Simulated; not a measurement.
# TiSi2: stress in a strained cell, part 2 of 2

Aim: deform TiSi2 (equal xx and yy strain of -2 %) and compute stress, forces and field gradients with LAPW, PAW and all-electron datasets made for the crystal.

DFT PBEsol; a database cell (COD). «Crystal datasets» are all-electron PAW datasets made for this crystal. The steps go on from the part before.

## Step 5: Datasets made for this crystal

input.yaml

```yaml
crystal:
  lattice:
    - [0.0, 4.03564, 4.2615]
    - [2.33877, 0.0, 4.2615]
    - [2.33877, 4.03564, 0.0]
  atoms:
    - { symbol: Ti, position: [0.75, 0.75, 0.75] }
    - { symbol: Ti, position: [0.5, 0.5, 0.5] }
    - { symbol: Si, position: [0.083, 0.417, 0.083] }
    - { symbol: Si, position: [0.417, 0.083, 0.417] }
    - { symbol: Si, position: [0.167, 0.833, 0.167] }
    - { symbol: Si, position: [0.833, 0.167, 0.833] }
kpoints:
  mp_grid: { grid: [8, 8, 8] }
scf:
  occupations: { method: fermi_dirac, width: 0.08 }
hamiltonian:
  xc: pbesol
  pseudopotentials: { kind: all_electron, datasets: crystal }
output:
  forces: true
  stress: true
  eigenvalues: true
  efg: { contact_densities: true }
```

Command:

```sh
dft run input.yaml --threads 2 --pin off --max-ram 8192MiB --backend cpu --events-out ev --progress --plain --runs-dir out
```

Standard output:

```text
hamiltonian.pseudopotentials.datasets: crystal makes datasets for this crystal and solves the spheres of its atoms anew in each pass: cutoff 280.0 eV, the density's 1120.0 eV; for an error of 0.50 meV an atom under PBE, 3.0 meV for the cell; an energy difference from a run of another recipe may be off by several times the error for the cell, under r2SCAN by more, where some 0.1 meV an atom stays at smaller errors; Si in spheres of 1.143 Å, 4 of its electrons in bands, 8 on its site; Ti in spheres of 1.376 Å, 4 of its electrons in bands, 8 on its site; only band paths and densities of states list, in semicore columns, the levels of the semicore shells that are solved separately: 2s of Si, 2p of Si, 3s of Ti, 3p of Ti
Engine: dft
Pseudopotentials: kind: all_electron
Pseudopotential: Ti, paw, valence charge 12, recommended cutoff 280 eV (normal), Koelling and Harmon's equation, gaussian nucleus
Pseudopotential: Si, paw, valence charge 12, recommended cutoff 280 eV (normal), Koelling and Harmon's equation, gaussian nucleus
Functional definition: PBEsol
  exchange = pbesol_x
  correlation = pbesol_c
Crystal: 6 atoms, lattice volume = 80.444 Å³
Basis set: ecut = 280 eV, 855 PW (Γ), exchange–correlation on 72×54×54 points (8 copies of the dense FFT grid, shifted against one another)
Bands: 18, of which v1, the nominal top of the filled ones, is band 12 counted from 1 (11 counted from 0)
Symmetry: 8 space group operations
Space group: Fddd (ITA 70), of the structure as read, at distance tolerance 4.3e-5 Å
k-points: 95 of 512
Non-local potential: Ti, projectors of the file, l = 0: 1, l = 1: 1, l = 2: 2
Non-local potential: Si, projectors of the file, l = 0: 1, l = 1: 1
PAW form: soft (Blöchl's): semilocal exchange-correlation on the pseudo side does not see the compensation charge
PAW one-centre angular grid: Ti, 590 points (default); XC on its mesh's 1951 points in the sphere
PAW one-centre angular grid: Si, 110 points (default); XC on its mesh's 1939 points in the sphere
Initial density: superposition of atomic densities (neutral atoms: chi_scale 0, normalization atom)
Initial wavefunctions: pseudopotential atomic-orbital guess
Functional: x = pbesol(κ = 0.804, μ = 0.12345679012345678), c = pbesol(β = 0.046)
iter 1 solved again at ethr=5.08e-3 eV; its pass at ethr=1.00e-1 eV (dr2=1.22e0 eV) is discarded
SCF iter   1: F=—  HF=-77931.293178 eV  |F-HF|=—  |Δ(HF+E_count)|=         —  Δρ=3.88e-2  dr2=1.17e0  ethr=5.08e-3  ⟨swp⟩=3.9  Hψ=11927  notcnv=0
preconditioner: auto → Kerker (q_TF=auto, 2.230 Å⁻¹)  [metal: Δε(μ)=0.049 eV  Ē_g=6.725 eV  σ=0.080 eV  W_gap=0.15  n_scr=16 (ndim 8)  ℏωp=20.3 eV  f_vac=0.000  D(μ)=1.85/eV (n_scr^D=12)]
SCF iter   2: F=—  HF=-77931.158432 eV  |F-HF|=—  |Δ(HF+E_count)|=   1.35e-1  Δρ=2.17e-2  dr2=4.69e-1  ethr=4.89e-3  ⟨swp⟩=2.1  Hψ=3433  notcnv=0
iter 3 solved again at ethr=1.86e-4 eV; its pass at ethr=1.96e-3 eV (dr2=4.46e-2 eV) is discarded
SCF iter   3: F=—  HF=-77930.997740 eV  |F-HF|=—  |Δ(HF+E_count)|=   1.61e-1  Δρ=7.54e-3  dr2=4.12e-2  ethr=1.86e-4  ⟨swp⟩=3.8  Hψ=8361  notcnv=0  defer=12
SCF iter   4: F=—  HF=-77930.986960 eV  |F-HF|=—  |Δ(HF+E_count)|=   1.08e-2  Δρ=2.58e-3  dr2=4.90e-3  ethr=1.72e-4  ⟨swp⟩=3.1  Hψ=3742  notcnv=0  defer=2
SCF iter   5: F=—  HF=-77930.985482 eV  |F-HF|=—  |Δ(HF+E_count)|=   1.48e-3  Δρ=1.39e-3  dr2=2.71e-3  ethr=2.04e-5  ⟨swp⟩=3.6  Hψ=3689  notcnv=0  defer=2
SCF iter   6: F=—  HF=-77930.984914 eV  |F-HF|=—  |Δ(HF+E_count)|=   5.68e-4  Δρ=1.58e-4  dr2=2.41e-5  ethr=1.13e-5  ⟨swp⟩=3.2  Hψ=4208  notcnv=0  defer=2
SCF iter   7: F=—  HF=-77930.984939 eV  |F-HF|=—  |Δ(HF+E_count)|=   2.46e-5  Δρ=1.34e-4  dr2=2.70e-5  ethr=1.00e-7  ⟨swp⟩=4.4  Hψ=5102  notcnv=0
SCF iter   8: F=—  HF=-77930.984933 eV  |F-HF|=—  |Δ(HF+E_count)|=   5.81e-6  Δρ=4.43e-5  dr2=3.00e-6  ethr=1.00e-7  ⟨swp⟩=2.6  Hψ=3007  notcnv=0
SCF iter   9: F=-77930.984933 eV  HF=-77930.984933 eV  |F-HF|=4.85e-8  |Δ(HF+E_count)|=   2.06e-7  Δρ=7.38e-6  dr2=6.78e-8  ethr=1.25e-8  ⟨swp⟩=4.0  Hψ=3938  notcnv=0
SCF 1 converged in 9 iterations: F = -77930.984934 eV  dr2 = 6.78e-8
  Residual-converged pass: ⟨swp⟩=5.3  Hψ=6026  notcnv=0  max |occ|·‖R‖ = 6.6e-6 eV (tolerance 6.7e-6 eV)  dr2=8.46e-8  dr2_onsite=4.69e-8  max |Δocc| = 1.2e-8
SCF converged after 9 iterations
Free energy (F): -77930.984934 eV
Harris-Foulkes:  -77930.984934 eV  (|F-HF|=4.85e-8)
Internal energy: -77930.941795 eV  (E = F + TS)
E sigma→0 (E₀):  -77930.963364 eV
Entropy (-TS):   -0.043138 eV (-7.190 meV/atom)
Past the cutoff: the bands carry plane waves up to 1.75 times it, of which those up to 1.5 times it add -0.000099 eV an atom, each by itself; the spheres take 0.000035 eV an atom off the energy for waves past 1.75 times it
By the cutoff:   a pressure is off by up to 0.005 GPa (1.2 times the spheres' own share and the shells' term, over an atom's volume, and 0.004 GPa: a bound that held against runs at twice the plane waves)
Past the cutoffs: a stress includes 0.0027 GPa for waves and charges beyond them, in addition to the slope of what the spheres take
In the spheres:  the bands' charges fall short by 2.1e-7 e at most (sound up to 1e-3), those of shells solved beside the bands by 2.7e-6 e (sound up to 5e-4)
Fermi energy:    14.605798 eV
--- Per-component energies (eV) ---
  The terms above E_closure are by the made datasets' own strengths, without shells solved beside the bands.
--- Forces (eV/Å), atoms counted from 1 ---
  atom   1  Ti     0.00000000     0.00000000     0.00000000
  atom   2  Ti     0.00000000     0.00000000     0.00000000
  atom   3  Si     0.00000000     0.21557969     0.00000000
  atom   4  Si     0.00000000    -0.21557969     0.00000000
  atom   5  Si     0.00000000    -0.21557969     0.00000000
  atom   6  Si     0.00000000     0.21557969     0.00000000
  max |Σ_I F_I| component: 0.00e0 eV/Å
--- Stress (GPa, compression-positive) ---
        6.828497       0.000000       0.000000
        0.000000       5.918402       0.000000
        0.000000       0.000000      -0.048903
  P = ⅓ Tr σ = 4.2327 GPa (42.327 kbar)
  It holds what live shells' own plane waves past their cutoff add
--- PAW observables at the nuclei: V_zz in 10²¹ V/m², potentials from the cell's mean, atoms counted from 1 ---
  atom   1  Ti V_zz =    -0.796276   η = 0.3379   by run symmetry: allowed
            electrostatic potential = -2531.122781 V   contact ρ = 56683.002197 e/Å³
  atom   2  Ti V_zz =    -0.796276   η = 0.3379   by run symmetry: allowed
            electrostatic potential = -2531.122781 V   contact ρ = 56683.002197 e/Å³
  atom   3  Si V_zz =    -3.060583   η = 0.3660   by run symmetry: allowed
            electrostatic potential = -1363.887124 V   contact ρ = 12772.089613 e/Å³
  atom   4  Si V_zz =    -3.060583   η = 0.3660   by run symmetry: allowed
            electrostatic potential = -1363.887124 V   contact ρ = 12772.089613 e/Å³
  atom   5  Si V_zz =    -3.060583   η = 0.3660   by run symmetry: allowed
            electrostatic potential = -1363.887124 V   contact ρ = 12772.089613 e/Å³
  atom   6  Si V_zz =    -3.060583   η = 0.3660   by run symmetry: allowed
            electrostatic potential = -1363.887124 V   contact ρ = 12772.089613 e/Å³
--- Band table (eV; the first three rows and the last of 95) ---
  k-point 0: bands = ["1.7623", "7.5189", "9.0292", "9.0822", "9.5795", "10.6008", "10.9365", "11.7894", "12.1944", "12.7714", "12.9571", "13.1431", "13.6033", "16.6688", "17.9882", "18.0697"]
  k-point 1: bands = ["1.9360", "7.3619", "8.2194", "8.9416", "9.8954", "10.7539", "11.1102", "11.8510", "12.2457", "12.6708", "13.2044", "13.3630", "13.5876", "16.4882", "17.7773", "17.8744"]
  k-point 2: bands = ["2.4408", "6.9083", "7.1556", "8.7844", "9.7262", "10.5765", "11.5063", "11.7788", "12.8081", "13.1753", "13.3643", "13.5996", "14.2105", "16.0247", "17.3958", "17.4380"]
  k-point 94: bands = ["3.7104", "3.7104", "9.4657", "9.4657", "9.8865", "9.8865", "11.4543", "11.4543", "13.0590", "13.0590", "13.5190", "13.5190", "15.2445", "15.2445", "18.0238", "18.0238"]
```

Run time: 22 s. Hardware: 2 threads of Arm Neoverse V1, shared host; peak memory 0.97 GiB.

Result: pressure 4.23 GPa; no gap; largest force 0.216 eV/Å; Vzz Ti1 -0.80 (η = 0.34), Si3 -3.06 (η = 0.37) (10²¹ V/m²).

## Step 6: Side by side

Stress (GPa, compression positive):

| method | xx | yy | zz | yz | xz | xy |
| --- | --- | --- | --- | --- | --- | --- |
| LAPW | 6.83 | 5.92 | -0.05 | 0.00 | 0.00 | 0.00 |
| PAW | 6.82 | 5.92 | -0.03 | 0.00 | 0.00 | 0.00 |
| crystal datasets | 6.83 | 5.92 | -0.05 | 0.00 | 0.00 | 0.00 |

Forces (eV/Å):

| atom | LAPW x | LAPW y | LAPW z | PAW x | PAW y | PAW z | crystal datasets x | crystal datasets y | crystal datasets z |
| --- | --- | --- | --- | --- | --- | --- | --- | --- | --- |
| Ti1 | 0.000 | 0.000 | 0.000 | 0.000 | 0.000 | 0.000 | 0.000 | 0.000 | 0.000 |
| Ti2 | 0.000 | 0.000 | 0.000 | 0.000 | 0.000 | 0.000 | 0.000 | 0.000 | 0.000 |
| Si3 | 0.000 | 0.216 | 0.000 | 0.000 | 0.216 | 0.000 | 0.000 | 0.216 | 0.000 |
| Si4 | 0.000 | -0.216 | 0.000 | 0.000 | -0.216 | 0.000 | 0.000 | -0.216 | 0.000 |
| Si5 | 0.000 | -0.216 | 0.000 | 0.000 | -0.216 | 0.000 | 0.000 | -0.216 | 0.000 |
| Si6 | 0.000 | 0.216 | 0.000 | 0.000 | 0.216 | 0.000 | 0.000 | 0.216 | 0.000 |

```
          method  pressure (GPa)  largest force (eV/Å)  Vzz Ti1 (10²¹ V/m²)  Vzz Si3 (10²¹ V/m²)  SCF cycles, all passes
            LAPW            4.23                 0.216                    –                    –                       9
             PAW            4.24                 0.216                -0.79                -3.08                       6
crystal datasets            4.23                 0.216                -0.80                -3.06                       9
```

## Step 7: Summary of results

The summary covers parts 1 to 2.

| quantity | value |
| --- | --- |
| pressure | LAPW 4.23, PAW 4.24, crystal datasets 4.23 GPa |
| largest shear or deviatoric stress (LAPW) | 4.28 GPa |

What this shows: The largest part of the stress beyond the pressure is 4.28 GPa in size, in the zz component; the atoms are carried along and not relaxed. No run of the undeformed cell stands beside it, so the pressure holds what the given cell had before the change. PAW: stress within 0.02 GPa of LAPW, forces within 1 meV/Å. Crystal datasets: stress within 0.01 GPa of LAPW, forces within 1 meV/Å.
